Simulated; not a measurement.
# SrNbO3 (111): surface energy and levels

Aim: for SrNbO3, relax the bulk, then cut the (111) surface, relax it and get its surface energy and levels.

Computed with an electronic-structure code (DFT PBE, scalar-relativistic, plane waves, PAW, unless a step's input says otherwise).

### Step 1. The starting structure

Symmetry: Pm-3m, No. 221, cubic system. Conventional cell: a = 4.070 Å, b = 4.070 Å, c = 4.070 Å, α = 90.00°, β = 90.00°, γ = 90.00°. Around Sr (site symmetry m-3m) lie 12 O at 2.88 Å. Around Nb (site symmetry m-3m) lie 6 O at 2.03 Å. O (site symmetry 4/mmm) has 2 Nb at 2.03 Å and 4 Sr at 2.88 Å as nearest neighbours.

Structure file:

```xyz
5
Lattice="4.0697 0.0000 0.0000 0.0000 4.0697 0.0000 0.0000 0.0000 4.0697" Properties=species:S:1:pos:R:3 pbc="T T T"
Sr    2.0348    2.0348    2.0348
Nb    0.0000    0.0000    0.0000
O     0.0000    2.0348    0.0000
O     0.0000    0.0000    2.0348
O     2.0348    0.0000    0.0000
```

The structure comes from the Materials Project (structure only).

### Step 2. Quick check of gap, pressure and forces

The input, input.yaml:

```yaml
crystal:
  lattice:
    - [4.0696897567, 0.0, 0.0]
    - [0.0, 4.0696897567, 0.0]
    - [0.0, 0.0, 4.0696897567]
  atoms:
    - { symbol: Sr, position: [0.5, 0.5, 0.5] }
    - { symbol: Nb, position: [0.0, 0.0, 0.0] }
    - { symbol: O, position: [0.0, 0.5, 0.0] }
    - { symbol: O, position: [0.0, 0.0, 0.5] }
    - { symbol: O, position: [0.5, 0.0, 0.0] }
basis:
  ecutwfc: 420
kpoints:
  mp_grid: { grid: [4, 4, 4] }
hamiltonian:
  xc: pbe
scf:
  occupations: { method: gaussian, width: 0.1 }
output:
  forces: true
  stress: true
  eigenvalues: true
```

Command:

```sh
$ dft run input.yaml --threads 2 --pin off --max-ram 5120MiB --backend cpu --events-out ev --progress --plain --runs-dir out
```

The program printed, cut to the lines that bear on the results:

```text
Warning: RAYON_NUM_THREADS=2 ignored (pool sized by the plan → 2); use --threads N
[...]
Pseudopotentials: kind: paw
Pseudopotential: Sr, paw, valence charge 10, recommended cutoff 420 eV (normal), Sr.paw
Pseudopotential: Nb, paw, valence charge 13, recommended cutoff 420 eV (normal), Nb.paw
Pseudopotential: O, paw, valence charge 6, recommended cutoff 420 eV (normal), O.paw
Functional definition: PBE
[...]
Crystal: 5 atoms, lattice volume = 67.404 Å³
Basis set: ecut = 420 eV, 1357 PW (Γ), exchange–correlation on 60×60×60 points (8 copies of the dense FFT grid, shifted against one another)
Bands: 26, of which v1, the nominal top of the filled ones, is band 21 counted from 1 (20 counted from 0)
Symmetry: 48 space group operations
Space group: Pm-3m (ITA 221), of the structure as read, at distance tolerance 4.1e-5 Å
k-points: 10 of 64
[...]
SCF iter   1: F=—  HF=-9805.377860 eV  |F-HF|=—  |Δ(HF+E_count)|=         —  Δρ=1.37e-3  dr2=3.67e-4  ethr=1.77e-3  ⟨swp⟩=7.5  Hψ=1361  notcnv=0
[...]
SCF iter   6: F=-9805.379687 eV  HF=-9805.379687 eV  |F-HF|=1.54e-8  |Δ(HF+E_count)|=   2.35e-7  Δρ=5.34e-6  dr2=3.31e-8  ethr=2.44e-10  ⟨swp⟩=8.4  Hψ=1199  notcnv=0
[...]
SCF converged after 6 iterations
Free energy (F): -9805.379687 eV
[...]
E sigma→0 (E₀):  -9805.367953 eV
Entropy (-TS):   -0.023468 eV (-4.694 meV/atom)
Fermi energy:    13.325844 eV
[...]
--- Forces (eV/Å), atoms counted from 1 ---
  atom   1  Sr    -0.00000000    -0.00000000    -0.00000000
  atom   2  Nb    -0.00000000    -0.00000000    -0.00000000
  atom   3  O      0.00000000     0.00000000     0.00000000
  atom   4  O      0.00000000     0.00000000    -0.00000000
  atom   5  O      0.00000000    -0.00000000    -0.00000000
[...]
--- Stress (GPa, compression-positive) ---
       -0.441553       0.000000       0.000000
        0.000000      -0.441553       0.000000
        0.000000       0.000000      -0.441553
  P = ⅓ Tr σ = -0.4416 GPa (-4.416 kbar)
--- Band table (eV; the first three rows and the last of 10) ---
  k-point 0: bands = ["-43.5785", "-23.3714", "-19.7506", "-19.7506", "-19.7506", "-7.2877", "-6.7591", "-6.7591", "-5.3366", "-5.3366", "-5.3366", "7.4935", "7.4935", "7.4935", "8.5583", "8.5583", "8.5583", "9.1855", "9.1855", "9.1855", "11.9983", "11.9983", "11.9983", "14.7797", [...]
[...]
```

It took 0.52 s on 2 threads of Intel Xeon 6975P-C (Granite Rapids), shared host; peak memory 0.37 GiB.

Read-out: pressure -0.4 GPa, largest force 0.00 eV/Å, gap on this mesh none (metal). The gap decides the next run's mesh: 10×10×10 points.

### Step 3. The relaxation

input.yaml, as its differences from that of step 2:

```diff
@@ -14,3 +14,3 @@
 kpoints:
-  mp_grid: { grid: [4, 4, 4] }
+  mp_grid: { grid: [10, 10, 10] }
 hamiltonian:
@@ -23 +23,6 @@
   eigenvalues: true
+relax:
+  adjacent_minimum: "off"
+  f_tol: 0.005
+  max_steps: 80
+  cell: { stress_tol: 0.05 }
```

Command:

```sh
$ dft run input.yaml --threads 2 --pin off --max-ram 5120MiB --backend cpu --events-out ev --progress --plain --runs-dir out
```

The program printed:

```text
Warning: RAYON_NUM_THREADS=2 ignored (pool sized by the plan → 2); use --threads N
Engine: dft, x86_64-unknown-linux-gnu
Pseudopotentials: kind: paw
Pseudopotential: Sr, paw, valence charge 10, recommended cutoff 420 eV (normal), Sr.paw
Pseudopotential: Nb, paw, valence charge 13, recommended cutoff 420 eV (normal), Nb.paw
Pseudopotential: O, paw, valence charge 6, recommended cutoff 420 eV (normal), O.paw
Functional definition: PBE
  parameter kappa = 0.804
  parameter beta = 0.06672455060314922
  exchange = pbe_x(kappa = kappa, mu = beta*pi^2/3)
  correlation = pbe_c(beta = beta)
Crystal: 5 atoms, lattice volume = 67.404 Å³
Basis set: ecut = 420 eV, 1357 PW (Γ), exchange–correlation on 60×60×60 points (8 copies of the dense FFT grid, shifted against one another)
Bands: 26, of which v1, the nominal top of the filled ones, is band 21 counted from 1 (20 counted from 0)
Symmetry: 48 space group operations
Space group: Pm-3m (ITA 221), of the structure as read, at distance tolerance 4.1e-5 Å
k-points: 56 of 1000
Non-local potential: Sr, projectors of the file, l = 0: 3, l = 1: 2, l = 2: 2
Non-local potential: Nb, projectors of the file, l = 0: 3, l = 1: 2, l = 2: 2, l = 3: 1
Non-local potential: O, projectors of the file, l = 0: 2, l = 1: 2, l = 2: 1
PAW form: soft (Blöchl's): semilocal exchange-correlation on the pseudo side does not see the compensation charge
PAW one-centre angular grid: Sr, 110 points (default); XC on 64 Gauss nodes
PAW one-centre angular grid: Nb, 590 points (default); XC on 64 Gauss nodes
PAW one-centre angular grid: O, 110 points (default); XC on 64 Gauss nodes
Initial density: superposition of atomic densities (neutral atoms: chi_scale 0, normalization atom), corrected by the library's trained network
Initial wavefunctions: pseudopotential atomic-orbital guess
Functional: x = pbe(κ = 0.804, μ = 0.2195149727645171), c = pbe(β = 0.06672455060314922)
SCF iter   1: F=—  HF=-9805.521736 eV  |F-HF|=—  |Δ(HF+E_count)|=         —  Δρ=1.62e-3  dr2=7.42e-4  ethr=1.77e-3  ⟨swp⟩=7.1  Hψ=7625  notcnv=0
preconditioner: auto → Kerker (q_TF=auto, 2.511 Å⁻¹)  [metal: Δε(μ)=0.050 eV  Ē_g=13.243 eV  σ=0.100 eV  W_gap=0.27  n_scr=18 (ndim 8)  ℏωp=25.2 eV  f_vac=0.003  D(μ)=1.98/eV (n_scr^D=18)]
SCF iter   2: F=—  HF=-9805.523789 eV  |F-HF|=—  |Δ(HF+E_count)|=   2.05e-3  Δρ=8.34e-4  dr2=3.51e-4  ethr=1.81e-6  ⟨swp⟩=3.1  Hψ=3495  notcnv=0  defer=4
SCF iter   3: F=—  HF=-9805.523869 eV  |F-HF|=—  |Δ(HF+E_count)|=   8.04e-5  Δρ=4.32e-4  dr2=8.51e-5  ethr=8.55e-7  ⟨swp⟩=2.0  Hψ=2199  notcnv=0  defer=4
SCF iter   4: F=—  HF=-9805.523913 eV  |F-HF|=—  |Δ(HF+E_count)|=   4.38e-5  Δρ=2.40e-4  dr2=4.57e-5  ethr=2.08e-7  ⟨swp⟩=2.0  Hψ=2263  notcnv=0  defer=4
SCF iter   5: F=—  HF=-9805.523915 eV  |F-HF|=—  |Δ(HF+E_count)|=   1.47e-6  Δρ=8.16e-5  dr2=7.98e-6  ethr=1.12e-7  ⟨swp⟩=2.1  Hψ=1847  notcnv=0  defer=4
SCF iter   6: F=—  HF=-9805.523913 eV  |F-HF|=—  |Δ(HF+E_count)|=   1.23e-6  Δρ=3.48e-5  dr2=1.34e-6  ethr=1.95e-8  ⟨swp⟩=2.2  Hψ=1879  notcnv=0  defer=4
SCF iter   7: F=—  HF=-9805.523913 eV  |F-HF|=—  |Δ(HF+E_count)|=   3.59e-7  Δρ=1.34e-5  dr2=2.32e-7  ethr=3.27e-9  ⟨swp⟩=2.2  Hψ=1897  notcnv=0  defer=4
SCF iter   8: F=-9805.523913 eV  HF=-9805.523913 eV  |F-HF|=7.32e-8  |Δ(HF+E_count)|=   5.48e-8  Δρ=8.86e-6  dr2=8.61e-8  ethr=2.44e-10  ⟨swp⟩=7.9  Hψ=5808  notcnv=0
SCF 1 converged in 8 iterations: F = -9805.523913 eV  dr2 = 8.61e-8
relax step   1: F+E_penalty+E_count = -9805.52391298 eV  Δ(F+E_penalty+E_count) = +0.000e0 eV  max|allowed force component| = 4.118e-29 eV/Å  Δτ_max = 0.0000 Å  P = -0.999 GPa  Ω = 67.404 Å³  (8 SCF iters, dr2 threshold 1.00e-7 eV, accepted)
Crystal: 5 atoms, lattice volume = 66.921 Å³
Initial density: handed on by an earlier stage of this run
Initial wavefunctions: those handed on with the density
iter 1 solved again at ethr=9.20e-7 eV; its pass at ethr=3.10e-3 eV (dr2=3.77e-4 eV) is discarded
SCF iter   1: F=—  HF=-9805.526584 eV  |F-HF|=—  |Δ(HF+E_count)|=         —  Δρ=8.15e-4  dr2=2.81e-4  ethr=9.20e-7  ⟨swp⟩=2.0  Hψ=7922  notcnv=0
preconditioner: auto → Kerker (q_TF=auto, 2.514 Å⁻¹)  [metal: Δε(μ)=0.049 eV  Ē_g=13.302 eV  σ=0.100 eV  W_gap=0.27  n_scr=18 (ndim 8)  ℏωp=25.3 eV  f_vac=0.003  D(μ)=1.96/eV (n_scr^D=18)]
SCF iter   2: F=—  HF=-9805.526561 eV  |F-HF|=—  |Δ(HF+E_count)|=   2.30e-5  Δρ=3.00e-4  dr2=3.75e-5  ethr=6.85e-7  ⟨swp⟩=2.0  Hψ=2176  notcnv=0
SCF iter   3: F=—  HF=-9805.526558 eV  |F-HF|=—  |Δ(HF+E_count)|=   2.57e-6  Δρ=1.61e-4  dr2=1.30e-5  ethr=9.15e-8  ⟨swp⟩=1.1  Hψ=1481  notcnv=0
SCF iter   4: F=—  HF=-9805.526558 eV  |F-HF|=—  |Δ(HF+E_count)|=   7.92e-8  Δρ=3.46e-5  dr2=1.02e-6  ethr=3.16e-8  ⟨swp⟩=2.6  Hψ=2650  notcnv=0
SCF iter   5: F=-9805.526558 eV  HF=-9805.526558 eV  |F-HF|=7.85e-9  |Δ(HF+E_count)|=   3.16e-7  Δρ=8.20e-6  dr2=3.57e-8  ethr=1.22e-9  ⟨swp⟩=6.5  Hψ=6635  notcnv=0
SCF 2 converged in 5 iterations: F = -9805.526558 eV  dr2 = 3.57e-8
relax step   2: F+E_penalty+E_count = -9805.52655848 eV  Δ(F+E_penalty+E_count) = -2.645e-3 eV  max|allowed force component| = 2.853e-30 eV/Å  Δτ_max = 0.0000 Å  P = +0.275 GPa  Ω = 66.921 Å³  energy of the carried Pulay correction = +1.543e-3 eV  (5 SCF iters, dr2 threshold 5.00e-7 eV, accepted)
Crystal: 5 atoms, lattice volume = 67.025 Å³
iter 1 solved again at ethr=4.61e-8 eV; its pass at ethr=3.10e-3 eV (dr2=1.89e-5 eV) is discarded
SCF iter   1: F=—  HF=-9805.526279 eV  |F-HF|=—  |Δ(HF+E_count)|=         —  Δρ=1.80e-4  dr2=1.37e-5  ethr=4.61e-8  ⟨swp⟩=2.0  Hψ=7901  notcnv=0
preconditioner: auto → Kerker (q_TF=auto, 2.514 Å⁻¹)  [metal: Δε(μ)=0.049 eV  Ē_g=13.289 eV  σ=0.100 eV  W_gap=0.27  n_scr=18 (ndim 8)  ℏωp=25.3 eV  f_vac=0.003  D(μ)=1.97/eV (n_scr^D=18)]
SCF iter   2: F=—  HF=-9805.526314 eV  |F-HF|=—  |Δ(HF+E_count)|=   3.51e-5  Δρ=6.28e-5  dr2=1.65e-6  ethr=3.34e-8  ⟨swp⟩=2.0  Hψ=2468  notcnv=0
SCF iter   3: F=—  HF=-9805.526314 eV  |F-HF|=—  |Δ(HF+E_count)|=   1.56e-7  Δρ=3.39e-5  dr2=5.31e-7  ethr=4.02e-9  ⟨swp⟩=1.9  Hψ=1557  notcnv=0
SCF iter   4: F=-9805.526314 eV  HF=-9805.526314 eV  |F-HF|=8.93e-10  |Δ(HF+E_count)|=   1.46e-8  Δρ=6.81e-6  dr2=3.97e-8  ethr=4.61e-10  ⟨swp⟩=5.0  Hψ=5516  notcnv=0
SCF 3 converged in 4 iterations: F = -9805.526314 eV  dr2 = 3.97e-8
relax step   3: F+E_penalty+E_count = -9805.52631424 eV  Δ(F+E_penalty+E_count) = +2.442e-4 eV  max|allowed force component| = 1.946e-30 eV/Å  Δτ_max = 0.0000 Å  P = -0.003 GPa  Ω = 67.025 Å³  energy of the carried Pulay correction = +1.211e-3 eV  (4 SCF iters, dr2 threshold 1.89e-7 eV, accepted)
Initial wavefunctions: pseudopotential atomic-orbital guess (no wavefunctions were taken with the density)
iter 1 solved again at ethr=1.56e-6 eV; its pass at ethr=3.10e-3 eV (dr2=6.39e-4 eV) is discarded
SCF iter   1: F=—  HF=-9805.525211 eV  |F-HF|=—  |Δ(HF+E_count)|=         —  Δρ=4.49e-5  dr2=3.02e-7  ethr=1.56e-6  ⟨swp⟩=3.1  Hψ=11241  notcnv=0
eigensolver tolerance schedule: the retry pair's looser diagonalisation over-reported the residual by 2112.31 of it (diagonalisation noise at an unbounded share of the residual, at the tolerance the schedule requests for it); recorded, not acted on — ethr = c·dr2/N_el stays at c = 1.0e-1
preconditioner: auto → Kerker (q_TF=auto, 2.514 Å⁻¹)  [metal: Δε(μ)=0.049 eV  Ē_g=13.290 eV  σ=0.100 eV  W_gap=0.27  n_scr=18 (ndim 8)  ℏωp=25.3 eV  f_vac=0.003  D(μ)=1.97/eV (n_scr^D=18)]
SCF iter   2: F=—  HF=-9805.525247 eV  |F-HF|=—  |Δ(HF+E_count)|=   3.57e-5  Δρ=2.04e-5  dr2=9.63e-8  ethr=7.38e-10  ⟨swp⟩=3.2  Hψ=3226  notcnv=0
SCF iter   3: F=—  HF=-9805.525247 eV  |F-HF|=—  |Δ(HF+E_count)|=   4.90e-8  Δρ=1.09e-5  dr2=2.15e-8  ethr=2.35e-10  ⟨swp⟩=2.4  Hψ=1862  notcnv=0
SCF iter   4: F=—  HF=-9805.525247 eV  |F-HF|=—  |Δ(HF+E_count)|=   2.23e-8  Δρ=2.16e-6  dr2=2.38e-9  ethr=5.25e-11  ⟨swp⟩=2.9  Hψ=2443  notcnv=0
SCF iter   5: F=—  HF=-9805.525247 eV  |F-HF|=—  |Δ(HF+E_count)|=   1.08e-9  Δρ=1.08e-6  dr2=7.11e-10  ethr=5.80e-12  ⟨swp⟩=2.4  Hψ=2193  notcnv=0
SCF iter   6: F=-9805.525247 eV  HF=-9805.525247 eV  |F-HF|=0.00e0  |Δ(HF+E_count)|=  1.56e-10  Δρ=1.28e-7  dr2=7.32e-12  ethr=1.00e-12  ⟨swp⟩=4.0  Hψ=6519  notcnv=0
SCF 4 converged in 6 iterations: F = -9805.525247 eV  dr2 = 7.32e-12
relax step   4: F+E_penalty+E_count = -9805.52524682 eV  Δ(F+E_penalty+E_count) = +1.067e-3 eV  max|allowed force component| = 4.049e-30 eV/Å  Δτ_max = 0.0000 Å  P = -0.035 GPa  Ω = 67.025 Å³  stress off target by 3.45e-2 GPa  SCF on the basis re-selected at this cell (its energy is not comparable with the rows above)  (6 SCF iters)
basis re-selected at this cell: Δ(F+E_penalty+E_count) = +1.067e-3 eV, ΔP = -0.032 GPa vs the last step (what re-selecting the basis moved, of the pressure what is left beyond the Pulay correction that the steps carried, after the strain that the cell walked since its last selection, with what the two solves' SCF thresholds leave and, on support functions, any second-order correction that the steps lacked; it is no measure of the basis error at this ecutwfc). This SCF's stress stands 3.45e-2 GPa from its target on what of the cell is left free (relax.cell.stress_tol is 5.00e-2 GPa) and its largest allowed force component is 4.05e-30 eV/Å (relax.f_tol is 5.00e-3 eV/Å): within both
SCF converged after 6 iterations
Free energy (F): -9805.525247 eV
Harris-Foulkes:  -9805.525247 eV  (|F-HF|=0.00e0)
Internal energy: -9805.515412 eV  (E = F + TS)
E sigma→0 (E₀):  -9805.520330 eV
Entropy (-TS):   -0.009834 eV (-1.967 meV/atom)
Fermi energy:    13.222247 eV
--- Per-component energies (eV) ---
  E_band       = -174.887118
  E_kinetic    = 1167.175671
  E_local      = -2472.939621  (includes V_loc(G=0)·N_el)
  E_nonlocal   = 461.946800
  E_hartree    = 791.465189
  E_xc         = -572.401160
  E_vxc        = -660.345217  (∫ρ·V_xc dr)
  E_paw        = -6240.978353  (= ΣΔE_a)
  E_vpaw       = -253.662465  (= ΣTr[D̂ρ^β])
  E_aug_tail   = 0.007356  (compensation charges beyond the density's cutoff)
  E_ewald      = -2939.791293
  E_smearing   = -0.009834  (= −TS)
  E_closure    = -0.000000  (closes the sum)
  Σ components = -9805.525247   (vs F -9805.525247, Δ=0.00e0)
--- Forces (eV/Å), atoms counted from 1 ---
  atom   1  Sr     0.00000000     0.00000000    -0.00000000
  atom   2  Nb     0.00000000    -0.00000000    -0.00000000
  atom   3  O     -0.00000000    -0.00000000     0.00000000
  atom   4  O      0.00000000     0.00000000     0.00000000
  atom   5  O      0.00000000    -0.00000000     0.00000000
  max |Σ_I F_I| component: 6.05e-30 eV/Å
--- Stress (GPa, compression-positive) ---
       -0.034542      -0.000000       0.000000
       -0.000000      -0.034542      -0.000000
        0.000000      -0.000000      -0.034542
  P = ⅓ Tr σ = -0.0345 GPa (-0.345 kbar)
--- Band table (eV; the first three rows and the last of 56) ---
  k-point 0: bands = ["-43.4721", "-23.2727", "-19.6508", "-19.6508", "-19.6508", "-7.2429", "-6.7152", "-6.7152", "-5.2397", "-5.2397", "-5.2397", "7.5572", "7.5572", "7.5572", "8.6102", "8.6102", "8.6102", "9.2492", "9.2492", "9.2492", "12.0858", "12.0858", "12.0858", "14.8931", "15.0301", "15.0301"]
  k-point 1: bands = ["-43.4719", "-23.2718", "-19.6641", "-19.6503", "-19.6503", "-7.2420", "-6.7127", "-6.6780", "-5.2375", "-5.2375", "-5.1904", "7.4030", "7.5381", "7.5381", "8.4831", "8.4831", "8.5394", "8.9142", "9.2036", "9.2036", "12.1096", "12.3526", "12.3526", "15.1019", "15.1803", "15.1817"]
  k-point 2: bands = ["-43.4714", "-23.2695", "-19.6987", "-19.6490", "-19.6490", "-7.2842", "-6.7061", "-6.5181", "-5.2316", "-5.2316", "-5.0717", "6.9216", "7.4872", "7.4872", "8.1792", "8.1792", "8.2703", "8.3642", "9.1326", "9.1326", "12.1737", "12.9930", "12.9930", "15.5001", "15.5754", "15.7325"]
  k-point 55: bands = ["-43.4663", "-23.2389", "-19.7817", "-19.7817", "-19.7817", "-5.8800", "-5.8800", "-5.8800", "-5.4185", "-5.4185", "-5.4185", "5.2514", "5.2514", "5.6331", "5.9917", "5.9917", "5.9917", "9.6690", "9.6690", "9.6690", "15.8147", "15.8147", "15.8147", "16.2178", "16.2178", "16.2178"]
--- Relaxed structure (3 steps of the walk, 3 accepted, 1 SCFs on fresh bases) ---
  F+E_penalty+E_count = -9805.52524682 eV   max|allowed force component| = 4.049e-30 eV/Å   (the final SCF, on the basis selected at the relaxed cell)
  cell:  # Å, volume = 67.0248 Å³
    - [4.0620493127821575, 0.0, -1.6049416203226964e-34]
    - [0.0, 4.0620493127821575, 4.81482486096809e-35]
    - [-1.6049416203226964e-34, -3.209883240645393e-35, 4.0620493127821575]
  atoms:
    - { symbol: Sr, position: [0.5, 0.5, 0.5] }
    - { symbol: Nb, position: [-8.439402688715864e-35, 7.414054698492476e-35, -9.464750678930174e-36] }
    - { symbol: O, position: [4.968994106433903e-35, 0.5, -1.577458446488212e-36] }
    - { symbol: O, position: [-5.52110456272758e-36, -1.656331368811161e-35, 0.5] }
    - { symbol: O, position: [0.5, -2.0506959804337522e-35, -9.464750678927487e-36] }
```

It took 6.9 s on 2 threads of Intel Xeon 6975P-C (Granite Rapids), shared host; peak memory 0.46 GiB.

Relaxation path:

| step | E - E(step 1) (eV/cell) | largest force component (eV/Å) | pressure (GPa) | volume (Å³) |
| --- | --- | --- | --- | --- |
| 1 | 0.0000 | 0.0000 | -1.00 | 67.40 |
| 2 | -0.0026 | 0.0000 | 0.28 | 66.92 |
| 3 | -0.0024 | 0.0000 | 0.00 | 67.02 |
| 4 | -0.0013 | 0.0000 | -0.03 | 67.02 |

Step 1 is the start. Step 4 repeats the geometry before it on a plane-wave basis chosen anew for that cell, so its energy need not be comparable with the rows above.

|  | before | after | change |
| --- | --- | --- | --- |
| a (Å) | 4.070 | 4.062 | -0.2 % |
| b (Å) | 4.070 | 4.062 | -0.2 % |
| c (Å) | 4.070 | 4.062 | -0.2 % |
| volume (Å³/atom) | 13.48 | 13.40 | -0.6 % |
| shortest distance (Å) | 2.035 | 2.031 | -0.2 % |
| space group (0.01 Å) | Pm-3m | Pm-3m | same |

The run keeps the 48 symmetry operations of the start, so it could not have lowered the symmetry.

### Step 4. Bulk reference on the slab's mesh

The input, input.yaml:

```yaml
crystal:
  lattice:
    - [5.7446052292, 0.0, 0.0]
    - [-2.8723026146, 4.9749740632, 0.0]
    - [2.8723026146, 1.6583246877, 2.3452252642]
  atoms:
    - { symbol: Sr, position: [0.0, 0.5, 0.5] }
    - { symbol: Nb, position: [0.0, 0.0, 0.0] }
    - { symbol: O, position: [0.5, 0.5, 0.5] }
    - { symbol: O, position: [0.0, 0.0, 0.5] }
    - { symbol: O, position: [0.5, 0.0, 0.5] }
basis:
  ecutwfc: 420
kpoints:
  mp_grid: { grid: [6, 6, 15] }
hamiltonian:
  xc: pbe
scf:
  occupations: { method: gaussian, width: 0.1 }
output:
  forces: true
  stress: true
  eigenvalues: true
```

Command:

```sh
$ dft run input.yaml --threads 2 --pin off --max-ram 5120MiB --backend cpu --events-out ev --progress --plain --runs-dir out
```

The program printed, cut to the lines that bear on the results:

```text
[...]
SCF converged after 8 iterations
Free energy (F): -9805.530289 eV
[...]
E sigma→0 (E₀):  -9805.526743 eV
Entropy (-TS):   -0.007090 eV (-1.418 meV/atom)
Fermi energy:    13.293502 eV
[...]
--- Forces (eV/Å), atoms counted from 1 ---
  atom   1  Sr     0.00000000     0.00000000     0.00000000
  atom   2  Nb     0.00000000     0.00000000     0.00000000
  atom   3  O      0.00000000     0.00000000     0.00000000
  atom   4  O      0.00000000     0.00000000    -0.00000000
  atom   5  O      0.00000000     0.00000000     0.00000000
[...]
--- Stress (GPa, compression-positive) ---
       -0.041189       0.033673       0.090150
        0.033673      -0.080071       0.052048
        0.090150       0.052048      -0.046279
  P = ⅓ Tr σ = -0.0558 GPa (-0.558 kbar)
--- Band table (eV; the first three rows and the last of 160) ---
  k-point 0: bands = ["-43.4682", "-23.2745", "-19.6490", "-19.6470", "-19.6455", "-7.2438", "-6.7185", "-6.7136", "-5.2416", "-5.2413", "-5.2410", "7.5561", "7.5567", "7.5570", "8.6066", "8.6100", "8.6103", "9.2474", "9.2475", "9.2504", "12.0872", "12.0878", "12.0891", "14.8922", [...]
[...]
```

Run time: 3.8 s. Hardware: 2 threads of Intel Xeon 6975P-C (Granite Rapids), shared host; peak memory 0.54 GiB.

Bulk reference and slab share their plane, in-plane mesh and smearing. Its energy with the smearing taken to zero: -1961.1053 eV/atom.

### Step 5. Cutting the (111) slab

Planes are indexed in the bulk's conventional cell (Pm-3m (No. 221)), a = 4.062 Å, b = 4.062 Å, c = 4.062 Å, α = 90.00°, β = 90.00°, γ = 90.00°.

Cut from the relaxed bulk: a (111) slab, 5.9 Å thick as cut, with 15 Å of vacuum; its outer planes are Nb (top) and SrO3 (bottom).

The slab as cut. Its planes from the bottom up:

```tsv
plane	atoms per cell	height over the lowest (Å)
1	SrO3	0.00
2	Nb	1.17
3	SrO3	2.35
4	Nb	3.52
5	SrO3	4.69
6	Nb	5.86
```

(Part 1 of 2 ends here.)
